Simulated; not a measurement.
# Ti2O3: normal modes

The task, for Ti2O3: relax the cell and compute the harmonic modes.

Method: DFT PBEsol, scalar-relativistic, plane waves, PAW.

### 1 The structure to begin with

Symmetry: P2_1/m, No. 11, monoclinic system. Conventional cell: a = 5.156 Å, b = 3.015 Å, c = 7.231 Å, α = 90.00°, β = 101.75°, γ = 90.00°. Ti (site symmetry m) has 6 O at 1.93 to 2.16 Å in its first shell of neighbours. Around Ti (site symmetry m) lie 6 O at 2.03 to 2.12 Å. Around O (site symmetry m) lie 5 Ti at 2.08 to 2.16 Å. Around O (site symmetry m) lie 3 Ti at 1.93 to 2.03 Å. Around O (site symmetry m) lie 4 Ti at 2.01 to 2.07 Å.

As a file:

```
CELL_PARAMETERS angstrom
5.15550 0.00000 0.00000
0.00000 3.01497 0.00000
-1.47251 0.00000 7.07988
ATOMIC_POSITIONS crystal
Ti 0.15934 0.25000 0.65963
Ti 0.26758 0.25000 0.02355
Ti 0.73242 0.75000 0.97645
Ti 0.84066 0.75000 0.34037
O 0.05941 0.75000 0.84813
O 0.21069 0.75000 0.50476
O 0.51716 0.25000 0.83273
O 0.48284 0.75000 0.16727
O 0.78931 0.25000 0.49524
O 0.94059 0.25000 0.15187
```

Source of the structure: the Materials Project (structure only).

### 2 A first look at the start

Input file input.yaml:

```yaml
crystal:
  lattice:
    - [5.1555033072, 0.0, 0.0]
    - [0.0, 3.0149673, 0.0]
    - [-1.4725140342, 0.0, 7.0798781824]
  atoms:
    - { symbol: Ti, position: [0.159344, 0.25, 0.6596335], spin: 1.0 }
    - { symbol: Ti, position: [0.26757601, 0.25, 0.02354785], spin: 1.0 }
    - { symbol: Ti, position: [0.73242399, 0.75, 0.97645215], spin: 1.0 }
    - { symbol: Ti, position: [0.840656, 0.75, 0.3403665], spin: 1.0 }
    - { symbol: O, position: [0.05941286, 0.75, 0.84812876] }
    - { symbol: O, position: [0.21069057, 0.75, 0.50475977] }
    - { symbol: O, position: [0.51716424, 0.25, 0.83273224] }
    - { symbol: O, position: [0.48283576, 0.75, 0.16726776] }
    - { symbol: O, position: [0.78930943, 0.25, 0.49524023] }
    - { symbol: O, position: [0.94058714, 0.25, 0.15187124] }
basis:
  ecutwfc: 420
kpoints:
  mp_grid: { grid: [4, 6, 4] }
hamiltonian:
  xc: pbesol
scf:
  occupations: { method: gaussian, width: 0.1 }
  lower_state_search: "off"
output:
  forces: true
  stress: true
  eigenvalues: true
  populations: true
magnetization:
  spin_polarized: true
```

Run with:

```
$ dft run input.yaml --threads 2 --pin off --max-ram 5120MiB --backend cpu --events-out ev --progress --plain --runs-dir out
```

What it wrote, cut to the lines that bear on the results:

```text
Warning: RAYON_NUM_THREADS=2 ignored (pool sized by the plan → 2); use --threads N
[...]
Pseudopotentials: kind: paw
Pseudopotential: Ti, paw, valence charge 12, recommended cutoff 420 eV (normal), Ti.paw
Pseudopotential: O, paw, valence charge 6, recommended cutoff 420 eV (normal), O.paw
Functional definition: PBEsol
[...]
Crystal: 10 atoms, lattice volume = 110.047 Å³
Basis set: ecut = 420 eV, 2123 PW (Γ), exchange–correlation on 72×48×100 points (8 copies of the dense FFT grid, shifted against one another)
Bands: 54, of which v1, the nominal top of the filled ones, is band 42 counted from 1 (41 counted from 0)
Symmetry: 4 space group operations
Space group: P21/m (ITA 11), of the structure as read, at distance tolerance 4.8e-5 Å
Magnetic group: BNS 11.50 (UNI 57), of the structure as read, at distance tolerance 4.8e-5 Å
k-points: 40 of 96
[...]
WARN: the starting moments were not kept: the SCF closed with an absolute magnetisation of 1.4e-5 μB, where they sum to 4 μB in size (4 sites). That is at most 0.1 of that sum. Measured as dr2_m measures the in/out step, that magnetisation stands 3.0e-11 eV from none, at or under the [...]
  atom   5  O      0.13888973    -0.00000000    -0.03269098
  atom   6  O     -0.14197862     0.00000000     0.10950607
  atom   7  O     -0.19916504    -0.00000000    -0.06663861
  atom   8  O      0.19916504     0.00000000     0.06663861
[...]
--- Stress (GPa, compression-positive) ---
       -4.356348      -0.000000      -0.620784
       -0.000000      -6.513537       0.000000
       -0.620784       0.000000      -1.698397
  P = ⅓ Tr σ = -4.1894 GPa (-41.894 kbar)
--- Band table (eV; the first three rows and the last of 80) ---
[...]
--- Löwdin populations: 10 sites ---
  site symbol       q [e]    m [muB]
     0     Ti     10.8431     0.0000
     1     Ti     11.0095    -0.0000
     2     Ti     11.0095    -0.0000
     3     Ti     10.8431     0.0000
     4      O      6.7206     0.0000
     5      O      6.6137    -0.0000
     6      O      6.6494     0.0000
     7      O      6.6494     0.0000
     8      O      6.6137    -0.0000
     9      O      6.7206     0.0000
  spilling = 0.003899 (of n_electrons = 84.000000)
```

Wall time 32 s (2 threads of AMD EPYC 7R43 (Zen 3), shared host); peak memory 0.67 GiB.

Per atom:

```csv
atom,Löwdin electrons
Ti1,10.84
Ti2,11.01
Ti3,11.01
Ti4,10.84
O5,6.72
O6,6.61
O7,6.65
O8,6.65
O9,6.61
O10,6.72
```

The Löwdin counts miss 0.33 of the 84 electrons, which the atomic orbitals do not span, so they are no charges.

From the probe: pressure -4.2 GPa, largest force 0.25 eV/Å, gap on this mesh 0.20 eV. The gap decides the next run's mesh: 8×12×6 points and a smearing of 0.01 eV.

### 3 The relaxation

Input file input.yaml:

```yaml
crystal:
  lattice:
    - [5.1555033072, 0.0, 0.0]
    - [0.0, 3.0149673, 0.0]
    - [-1.4725140342, 0.0, 7.0798781824]
  atoms:
    - { symbol: Ti, position: [0.159344, 0.25, 0.6596335] }
    - { symbol: Ti, position: [0.26757601, 0.25, 0.02354785] }
    - { symbol: Ti, position: [0.73242399, 0.75, 0.97645215] }
    - { symbol: Ti, position: [0.840656, 0.75, 0.3403665] }
    - { symbol: O, position: [0.05941286, 0.75, 0.84812876] }
    - { symbol: O, position: [0.21069057, 0.75, 0.50475977] }
    - { symbol: O, position: [0.51716424, 0.25, 0.83273224] }
    - { symbol: O, position: [0.48283576, 0.75, 0.16726776] }
    - { symbol: O, position: [0.78930943, 0.25, 0.49524023] }
    - { symbol: O, position: [0.94058714, 0.25, 0.15187124] }
basis:
  ecutwfc: 420
kpoints:
  mp_grid: { grid: [8, 12, 6] }
hamiltonian:
  xc: pbesol
scf:
  occupations: { method: gaussian, width: 0.01 }
output:
  forces: true
  stress: true
  eigenvalues: true
  write_density: true
  write_potential: true
  elf: true
  volumetric_format: npy
relax:
  adjacent_minimum: "off"
  f_tol: 0.005
  max_steps: 80
  cell: { stress_tol: 0.05 }
```

Run with:

```
$ dft run input.yaml --threads 2 --pin off --max-ram 5120MiB --backend cpu --events-out ev --progress --plain --runs-dir out
```

What it wrote:

```text
Warning: RAYON_NUM_THREADS=2 ignored (pool sized by the plan → 2); use --threads N
Engine: dft, x86_64-unknown-linux-gnu
Pseudopotentials: kind: paw
Pseudopotential: Ti, paw, valence charge 12, recommended cutoff 420 eV (normal), Ti.paw
Pseudopotential: O, paw, valence charge 6, recommended cutoff 420 eV (normal), O.paw
Functional definition: PBEsol
  exchange = pbesol_x
  correlation = pbesol_c
Crystal: 10 atoms, lattice volume = 110.047 Å³
Basis set: ecut = 420 eV, 2123 PW (Γ), exchange–correlation on 72×48×100 points (8 copies of the dense FFT grid, shifted against one another)
Bands: 52, of which v1, the nominal top of the filled ones, is band 42 counted from 1 (41 counted from 0)
Symmetry: 4 space group operations
Space group: P21/m (ITA 11), of the structure as read, at distance tolerance 4.8e-5 Å
k-points: 182 of 576
Non-local potential: Ti, projectors of the file, l = 0: 3, l = 1: 2, l = 2: 3, l = 3: 1
Non-local potential: O, projectors of the file, l = 0: 2, l = 1: 2, l = 2: 1
PAW form: soft (Blöchl's): semilocal exchange-correlation on the pseudo side does not see the compensation charge
PAW frozen core: Ti, regenerated for the run's functional, and the local potential with it (the file was generated under x = pbe(κ = 0.804, μ = 0.2195149727645171), c = pbe(β = 0.06672455060314922))
PAW frozen core: O, regenerated for the run's functional, and the local potential with it (the file was generated under x = pbe(κ = 0.804, μ = 0.2195149727645171), c = pbe(β = 0.06672455060314922))
PAW one-centre angular grid: Ti, 590 points (default); XC on 64 Gauss nodes
PAW one-centre angular grid: O, 110 points (default); XC on 64 Gauss nodes
Initial density: superposition of atomic densities (neutral atoms: chi_scale 0, normalization atom), corrected by the library's trained network
Initial wavefunctions: pseudopotential atomic-orbital guess
Functional: x = pbesol(κ = 0.804, μ = 0.12345679012345678), c = pbesol(β = 0.046)
SCF iter   1: F=—  HF=-13274.351871 eV  |F-HF|=—  |Δ(HF+E_count)|=         —  Δρ=1.96e-2  dr2=3.09e-1  ethr=1.77e-3  ⟨swp⟩=6.0  Hψ=36310  notcnv=0
preconditioner: auto → Resta (q_TF=auto, 2.608 Å⁻¹)  ε∞=7.9  [insulator: Δε(μ)=0.226 eV  Ē_g=9.728 eV  σ=0.010 eV  W_gap=1.00  n_scr=32 (ndim 8)  ℏωp=25.5 eV  f_vac=0.081  D(μ)=0.00/eV (n_scr^D=0)  ε∞_Penn≈7.9]
SCF iter   2: F=—  HF=-13274.279622 eV  |F-HF|=—  |Δ(HF+E_count)|=   7.22e-2  Δρ=7.48e-3  dr2=4.72e-2  ethr=3.68e-4  ⟨swp⟩=2.0  Hψ=16863  notcnv=0  defer=469
SCF iter   3: F=—  HF=-13274.271570 eV  |F-HF|=—  |Δ(HF+E_count)|=   8.05e-3  Δρ=3.41e-3  dr2=1.02e-2  ethr=5.62e-5  ⟨swp⟩=2.5  Hψ=13974  notcnv=0  defer=477
SCF iter   4: F=—  HF=-13274.270861 eV  |F-HF|=—  |Δ(HF+E_count)|=   7.08e-4  Δρ=1.90e-3  dr2=4.84e-3  ethr=1.22e-5  ⟨swp⟩=2.0  Hψ=13584  notcnv=0  defer=477
SCF iter   5: F=—  HF=-13274.270625 eV  |F-HF|=—  |Δ(HF+E_count)|=   2.36e-4  Δρ=1.22e-3  dr2=3.60e-3  ethr=5.77e-6  ⟨swp⟩=2.1  Hψ=13556  notcnv=0  defer=477
SCF iter   6: F=—  HF=-13274.270484 eV  |F-HF|=—  |Δ(HF+E_count)|=   1.40e-4  Δρ=3.92e-4  dr2=2.77e-4  ethr=4.29e-6  ⟨swp⟩=2.0  Hψ=10926  notcnv=0  defer=477
SCF iter   7: F=—  HF=-13274.270532 eV  |F-HF|=—  |Δ(HF+E_count)|=   4.72e-5  Δρ=1.67e-4  dr2=7.07e-5  ethr=3.30e-7  ⟨swp⟩=2.0  Hψ=11637  notcnv=0  defer=477
SCF iter   8: F=—  HF=-13274.270654 eV  |F-HF|=—  |Δ(HF+E_count)|=   1.22e-4  Δρ=6.30e-5  dr2=6.96e-6  ethr=8.42e-8  ⟨swp⟩=2.0  Hψ=13401  notcnv=0  defer=477
SCF iter   9: F=—  HF=-13274.270657 eV  |F-HF|=—  |Δ(HF+E_count)|=   3.56e-6  Δρ=3.77e-5  dr2=1.76e-6  ethr=8.29e-9  ⟨swp⟩=2.0  Hψ=13248  notcnv=0  defer=477
SCF iter  10: F=—  HF=-13274.270658 eV  |F-HF|=—  |Δ(HF+E_count)|=   1.23e-7  Δρ=1.31e-5  dr2=2.41e-7  ethr=2.09e-9  ⟨swp⟩=2.0  Hψ=13297  notcnv=0  defer=477
SCF iter  11: F=-13274.270658 eV  HF=-13274.270658 eV  |F-HF|=3.54e-9  |Δ(HF+E_count)|=   1.01e-7  Δρ=2.98e-6  dr2=1.31e-8  ethr=1.19e-10  ⟨swp⟩=16.8  Hψ=64201  notcnv=0
SCF 1 converged in 11 iterations: F = -13274.270658 eV  dr2 = 1.31e-8
relax step   1: F+E_penalty+E_count = -13274.27065764 eV  Δ(F+E_penalty+E_count) = +0.000e0 eV  max|allowed force component| = 2.409e-1 eV/Å  Δτ_max = 0.0000 Å  P = -4.188 GPa  Ω = 110.047 Å³  (11 SCF iters, dr2 threshold 1.00e-7 eV, accepted)
[... from here on, the SCF cycles and remarks between the steps are left out ...]
relax step   2: F+E_penalty+E_count = -13274.33997756 eV  Δ(F+E_penalty+E_count) = -6.932e-2 eV  max|allowed force component| = 1.278e-1 eV/Å  Δτ_max = 0.0236 Å  P = -1.188 GPa  Ω = 107.854 Å³  energy of the carried Pulay correction = +9.414e-3 eV  (10 SCF iters, dr2 threshold 1.00e-6 eV, accepted)
relax step   3: F+E_penalty+E_count = -13274.35046580 eV  Δ(F+E_penalty+E_count) = -1.049e-2 eV  max|allowed force component| = 6.117e-2 eV/Å  Δτ_max = 0.0092 Å  P = +0.143 GPa  Ω = 107.183 Å³  energy of the carried Pulay correction = +1.233e-2 eV  (8 SCF iters, dr2 threshold 1.00e-6 eV, accepted)
relax step   4: F+E_penalty+E_count = -13274.35108702 eV  Δ(F+E_penalty+E_count) = -6.212e-4 eV  max|allowed force component| = 2.533e-2 eV/Å  Δτ_max = 0.0051 Å  P = +0.081 GPa  Ω = 107.174 Å³  energy of the carried Pulay correction = +1.237e-2 eV  (8 SCF iters, dr2 threshold 2.34e-7 eV, accepted)
relax step   5: F+E_penalty+E_count = -13274.35083454 eV  Δ(F+E_penalty+E_count) = +2.525e-4 eV  max|allowed force component| = 4.110e-3 eV/Å  Δτ_max = 0.0016 Å  P = -0.005 GPa  Ω = 107.246 Å³  energy of the carried Pulay correction = +1.206e-2 eV  (8 SCF iters, dr2 threshold 4.01e-8 eV, accepted)
relax step   6: F+E_penalty+E_count = -13274.34189483 eV  Δ(F+E_penalty+E_count) = +8.940e-3 eV  max|allowed force component| = 4.498e-3 eV/Å  Δτ_max = 0.0000 Å  P = -0.159 GPa  Ω = 107.246 Å³  stress off target by 2.45e-1 GPa  SCF on the basis re-selected at this cell (its energy is not comparable with the rows above)  (8 SCF iters)
relax step   7: F+E_penalty+E_count = -13274.34258652 eV  Δ(F+E_penalty+E_count) = -6.917e-4 eV  max|allowed force component| = 7.876e-3 eV/Å  Δτ_max = 0.0019 Å  P = -0.023 GPa  Ω = 107.124 Å³  energy of the carried Pulay correction = +5.393e-4 eV  (8 SCF iters, dr2 threshold 1.51e-7 eV, accepted)
relax step   8: F+E_penalty+E_count = -13274.34261339 eV  Δ(F+E_penalty+E_count) = -2.686e-5 eV  max|allowed force component| = 1.347e-2 eV/Å  Δτ_max = 0.0021 Å  P = +0.010 GPa  Ω = 107.113 Å³  energy of the carried Pulay correction = +5.864e-4 eV  (7 SCF iters, dr2 threshold 3.88e-9 eV, rejected (line search))
relax step   9: F+E_penalty+E_count = -13274.34263436 eV  Δ(F+E_penalty+E_count) = -4.784e-5 eV  max|allowed force component| = 6.528e-3 eV/Å  Δτ_max = 0.0010 Å  P = +0.011 GPa  Ω = 107.114 Å³  energy of the carried Pulay correction = +5.799e-4 eV  (9 SCF iters, accepted)
relax step  10: F+E_penalty+E_count = -13274.34265608 eV  Δ(F+E_penalty+E_count) = -2.172e-5 eV  max|allowed force component| = 1.325e-3 eV/Å  Δτ_max = 0.0005 Å  P = -0.003 GPa  Ω = 107.111 Å³  energy of the carried Pulay correction = +5.947e-4 eV  (6 SCF iters, dr2 threshold 2.66e-9 eV, accepted)
relax step  11: F+E_penalty+E_count = -13274.34208385 eV  Δ(F+E_penalty+E_count) = +5.722e-4 eV  max|allowed force component| = 1.363e-3 eV/Å  Δτ_max = 0.0000 Å  P = -0.009 GPa  Ω = 107.111 Å³  stress off target by 1.71e-2 GPa  SCF on the basis re-selected at this cell (its energy is not comparable with the rows above)  (6 SCF iters)
basis re-selected at this cell: Δ(F+E_penalty+E_count) = +5.722e-4 eV, ΔP = -0.006 GPa vs the last step (what re-selecting the basis moved, of the pressure what is left beyond the Pulay correction that the steps carried, after the strain that the cell walked since its last selection, with what the two solves' SCF thresholds leave and, on support functions, any second-order correction that the steps lacked; it is no measure of the basis error at this ecutwfc). This SCF's stress stands 1.71e-2 GPa from its target on what of the cell is left free (relax.cell.stress_tol is 5.00e-2 GPa) and its largest allowed force component is 1.36e-3 eV/Å (relax.f_tol is 5.00e-3 eV/Å): within both
SCF converged after 6 iterations
Free energy (F): -13274.342084 eV
Harris-Foulkes:  -13274.342084 eV  (|F-HF|=2.36e-11)
Internal energy: -13274.342084 eV  (E = F + TS)
E sigma→0 (E₀):  -13274.342084 eV
Fermi energy:    12.626815 eV
--- Per-component energies (eV) ---
  E_band       = -686.813327
  E_kinetic    = 2149.790282
  E_local      = -6087.253272  (includes V_loc(G=0)·N_el)
  E_nonlocal   = 320.055234
  E_hartree    = 2438.533732
  E_xc         = -829.698622
  E_vxc        = -1054.886041  (∫ρ·V_xc dr)
  E_paw        = -5001.553616  (= ΣΔE_a)
  E_vpaw       = -891.601947  (= ΣTr[D̂ρ^β])
  E_aug_tail   = 0.015061  (compensation charges beyond the density's cutoff)
  E_ewald      = -6265.000147
  E_core_change = 0.769265  (= ΣΔE_core)
  E_smearing   = -0.000000  (= −TS)
  E_closure    = 0.000000  (closes the sum)
  Σ components = -13274.342084   (vs F -13274.342084, Δ=0.00e0)
--- Forces (eV/Å), atoms counted from 1 ---
  atom   1  Ti     0.00038552     0.00000000     0.00025961
  atom   2  Ti     0.00089261    -0.00000000    -0.00119535
  atom   3  Ti    -0.00089261     0.00000000     0.00119535
  atom   4  Ti    -0.00038552    -0.00000000    -0.00025961
  atom   5  O      0.00006191    -0.00000000    -0.00003972
  atom   6  O      0.00006573    -0.00000000     0.00003886
  atom   7  O      0.00006539    -0.00000000     0.00136318
  atom   8  O     -0.00006539     0.00000000    -0.00136318
  atom   9  O     -0.00006573     0.00000000    -0.00003886
  atom  10  O     -0.00006191     0.00000000     0.00003972
  max |Σ_I F_I| component: 2.85e-19 eV/Å
--- Stress (GPa, compression-positive) ---
       -0.017060       0.000000      -0.000239
        0.000000      -0.007951       0.000000
       -0.000239       0.000000      -0.001002
  P = ⅓ Tr σ = -0.0087 GPa (-0.087 kbar)
--- Band table (eV; the first three rows and the last of 182) ---
  k-point 0: bands = ["-45.6097", "-45.5613", "-45.1094", "-45.0175", "-22.2302", "-22.0484", "-22.0413", "-21.9925", "-21.9664", "-21.9191", "-21.8885", "-21.4742", "-21.3512", "-21.3370", "-21.2604", "-21.2174", "-8.4962", "-7.6947", "-7.2790", "-7.0330", "-6.9062", "-6.4980", "4.3466", "4.6202", "5.3575", "5.3773", "5.7419", "5.9988", "6.0233", "6.0605", "6.6636", "6.8371", "7.0099", "7.3989", "7.4387", "7.6827", "8.0355", "8.4848", "8.5766", "8.8679", "11.5824", "11.7886", "12.8401", "12.9441", "12.9533", "12.9919", "13.7200", "13.9263", "13.9442", "14.5473", "14.6446", "14.8080"]
[... 3 lines left out ...]
--- Relaxed structure (9 steps of the walk, 8 accepted, 2 SCFs on fresh bases) ---
  F+E_penalty+E_count = -13274.34208385 eV   max|allowed force component| = 1.363e-3 eV/Å   (the final SCF, on the basis selected at the relaxed cell)
  cell:  # Å, volume = 107.1107 Å³
    - [5.060644882851427, -1.6559354816764375e-18, -0.0074576704182276335]
    - [-9.68400373478905e-19, 2.9532442808398454, 8.224372353913482e-18]
    - [-1.455661952482101, 1.9785799180335384e-17, 7.168985500215786]
  atoms:
    - { symbol: Ti, position: [0.15774826436943185, 0.25, 0.65821011260675] }
    - { symbol: Ti, position: [0.268592455381726, 0.25, 0.02196589977272152] }
    - { symbol: Ti, position: [0.7314075446182741, 0.75, 0.9780341002272783] }
    - { symbol: Ti, position: [0.8422517356305682, 0.75, 0.3417898873932501] }
    - { symbol: O, position: [0.05878975090906119, 0.75, 0.8445667322529451] }
    - { symbol: O, position: [0.21456792803840463, 0.75, 0.5041662080402081] }
    - { symbol: O, position: [0.514690639544469, 0.25, 0.8298770305712668] }
    - { symbol: O, position: [0.4853093604555311, 0.75, 0.17012296942873315] }
    - { symbol: O, position: [0.7854320719615954, 0.25, 0.49583379195979216] }
    - { symbol: O, position: [0.941210249090939, 0.25, 0.15543326774705507] }
```

Wall time 6.5 min (2 threads of AMD EPYC 7R43 (Zen 3), shared host); peak memory 1 GiB.

The steps of the relaxation:

```
step  E - E(step 1) (eV/cell)  largest force component (eV/Å)  pressure (GPa)  volume (Å³)
   1                   0.0000                          0.2409           -4.19       110.05
   2                  -0.0693                          0.1278           -1.19       107.85
   3                  -0.0798                          0.0612            0.14       107.18
   4                  -0.0804                          0.0253            0.08       107.17
   5                  -0.0802                          0.0041           -0.01       107.25
   6                  -0.0712                          0.0045           -0.16       107.25
   7                  -0.0719                          0.0079           -0.02       107.12
   8                  -0.0720                          0.0135            0.01       107.11
   9                  -0.0720                          0.0065            0.01       107.11
  10                  -0.0720                          0.0013            0.00       107.11
  11                  -0.0714                          0.0014           -0.01       107.11
```

Step 1 is the start. Steps 6, 11 each repeat the geometry before them on a plane-wave basis chosen anew, so the energy can jump there without any move. Step 8 was tried and not accepted.

|  | before | after | change |
| --- | --- | --- | --- |
| a (Å) | 5.156 | 5.061 | -1.8 % |
| b (Å) | 3.015 | 2.953 | -2.0 % |
| c (Å) | 7.231 | 7.315 | +1.2 % |
| β (°) | 101.75 | 101.56 | -0.2 % |
| volume (Å³/atom) | 11.00 | 10.71 | -2.7 % |
| shortest distance (Å) | 1.928 | 1.914 | -0.7 % |
| space group (0.01 Å) | P2_1/m | P2_1/m | same |

Forces and stress were held to the start's 4 operations: a distortion of lower symmetry was not tested.

Density in a lattice plane of the grid's cell (edges 5.06 and 7.32 Å, at 0.250 of the third edge), which holds Ti and O.

Ten even steps from '0' (0.01 e/Å³) to '9' (9.58 e/Å³):
```
0013531000000000
0000000122100000
0000001366200000
0000001464100000
0012100121000000
0378510000000000
1599510000000000
0365200000000000
0011000000013420
0000000000026731
0000000000024410
0000000000001100
0000000000000000
0000000000000000
1000000000000001
4100000000000035
5100000000000157
2001342000000134
0015994000000000
0027983000000000
```
Columns run along the first of these edges and rows up along the second, over one cell in 16 and 20 even steps from the bottom left corner. Atoms in the plane (fractional): Ti at (0.16, 0.66), Ti at (0.27, 0.02), O at (0.51, 0.83), O at (0.79, 0.50), O at (0.94, 0.16).

ELF in the same plane.

Ten even steps from ' ' (0.00) to '@' (0.84):
```
    ==####**::::**##++--........
    ..====::==%%@@@@@@**--..    
....::------%%%%==**@@%%==      
  ..::--::--%%%%**%%@@##::      
  ::++##==..**@@@@@@%%--        
::**++==##==::**%%**::          
++##....##++....::      --++--..
--##**##++..        ::##@@@@%%--
..--++==..        ::##@@@@%%@@##
::                ++@@@@**==%%%%
::                ++@@@@%%##@@##
..                --##@@@@%%##--
..                  --++++--::..
++==::                ......::==
@@%%**::                ..==%%@@
%%@@##::                ==%%@@##
##@@**..::==::        ..**@@##==
@@##::==##%%**::      ..**@@@@%%
##::==##::--##--  ......--##%%%%
....****..--##::..::::....::==--
```
Columns run along the first of these edges and rows up along the second, over one cell in 16 and 20 even steps from the bottom left corner. Atoms in the plane (fractional): Ti at (0.16, 0.66), Ti at (0.27, 0.02), O at (0.51, 0.83), O at (0.79, 0.50), O at (0.94, 0.16).

Both are smooth fields of the valence electrons: close to the nuclei they are not physical.

Outside the cores ELF peaks at 0.86 beside O, off the lines to its neighbours, 0.6 Å from O; 0.85 in the shell around O, 0.6 Å from O.

(Part 1 of 2 ends here.)
